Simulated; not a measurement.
# HfSi2N2: from a guess to a relaxed structure

Where does this trial cell of HfSi2N2 go when cell and atoms are let free?

Computed with an electronic-structure code (DFT PBE, scalar-relativistic, plane waves, PAW, unless a step's input says otherwise).

**1. The starting structure**

Symmetry: Cmmm, No. 65, orthorhombic system. Conventional cell: a = 3.456 Å, b = 12.718 Å, c = 3.317 Å, α = 90.00°, β = 90.00°, γ = 90.00°. Hf (site symmetry mmm) is surrounded by 2 Si at 2.54 Å. Around Si (site symmetry m2m) lie 2 Si at 2.14 Å and 4 N at 2.52 Å and 1 Hf at 2.54 Å. Around N (site symmetry m2m) lie 6 Si at 2.52 to 2.65 Å.

Coordinates:

```
Hf Si N
1.0
     1.72791   -6.35925    0.00000
     1.72791    6.35925    0.00000
     0.00000    0.00000    3.31681
Hf Si N
1 2 2
Direct
  0.00000 0.00000 0.00000
  0.20006 0.79994 0.00000
  0.79994 0.20006 0.00000
  0.36245 0.63755 0.50000
  0.63755 0.36245 0.50000
```

Recipe of the guess: species swapped into a database cell of Dy2InNi2 (Cmmm, No. 65), with N on the Dy sites, Hf on the In sites and Si on the Ni sites. The dimensions are guesses.

**2. The guess as it stands, on a coarse mesh**

input.yaml reads:

```yaml
crystal:
  lattice:
    - [1.72791488, -6.35924715, 0.0]
    - [1.72791488, 6.35924715, 0.0]
    - [0.0, 0.0, 3.31680946]
  atoms:
    - { symbol: Hf, position: [0.0, 0.0, 0.0] }
    - { symbol: Si, position: [0.20006324, 0.79993676, 0.0] }
    - { symbol: Si, position: [0.79993676, 0.20006324, 0.0] }
    - { symbol: "N", position: [0.36244641, 0.63755359, 0.5] }
    - { symbol: "N", position: [0.63755359, 0.36244641, 0.5] }
basis:
  ecutwfc: 420
kpoints:
  mp_grid: { grid: [6, 6, 6] }
hamiltonian:
  xc: pbe
scf:
  occupations: { method: gaussian, width: 0.1 }
  lower_state_search: "off"
output:
  forces: true
  stress: true
  eigenvalues: true
```

On the command line:

```sh
dft run input.yaml --threads 1 --pin off --max-ram 2560MiB --backend cpu --events-out ev --progress --plain --runs-dir out
```

The log of the run, cut to the lines that bear on the results:

```text
[...]
SCF converged after 8 iterations
Free energy (F): -17754.707318 eV
[...]
E sigma→0 (E₀):  -17754.701666 eV
Entropy (-TS):   -0.011304 eV (-2.261 meV/atom)
Fermi energy:    11.410102 eV
[...]
--- Forces (eV/Å), atoms counted from 1 ---
  atom   1  Hf    -0.00000000     0.00000000     0.00000000
  atom   2  Si     0.00000000     2.38435045     0.00000000
  atom   3  Si     0.00000000    -2.38435045     0.00000000
  atom   4  N      0.00000000    -1.53703294     0.00000000
  atom   5  N      0.00000000     1.53703294     0.00000000
[...]
--- Stress (GPa, compression-positive) ---
       -9.366209       0.000000       0.000000
        0.000000       1.878389       0.000000
        0.000000       0.000000     -17.804128
  P = ⅓ Tr σ = -8.4306 GPa (-84.306 kbar)
--- Band table (eV; the first three rows and the last of 52) ---
  k-point 0: bands = ["-51.2938", "-19.9056", "-19.8469", "-19.8040", "-3.7157", "-2.0772", "-1.3302", "-1.3265", "-1.2970", "-1.2915", "-1.2420", "-1.2265", "-1.2196", "2.5039", "7.1971", "7.6199", "8.5131", "8.6367", "9.4916", "9.5399", "9.6408", "9.8655", "10.6468", "12.6627", [...]
[...]
```

It took 12 s on 1 thread of Intel Xeon at 2.50GHz (Skylake/Cascade Lake), shared host; peak memory 0.43 GiB.

From the probe: pressure -8.4 GPa, largest force 2.38 eV/Å, gap on this mesh none (metal). A guess like this is first relaxed loosely on the coarse mesh.

[end of part 1 of 3]
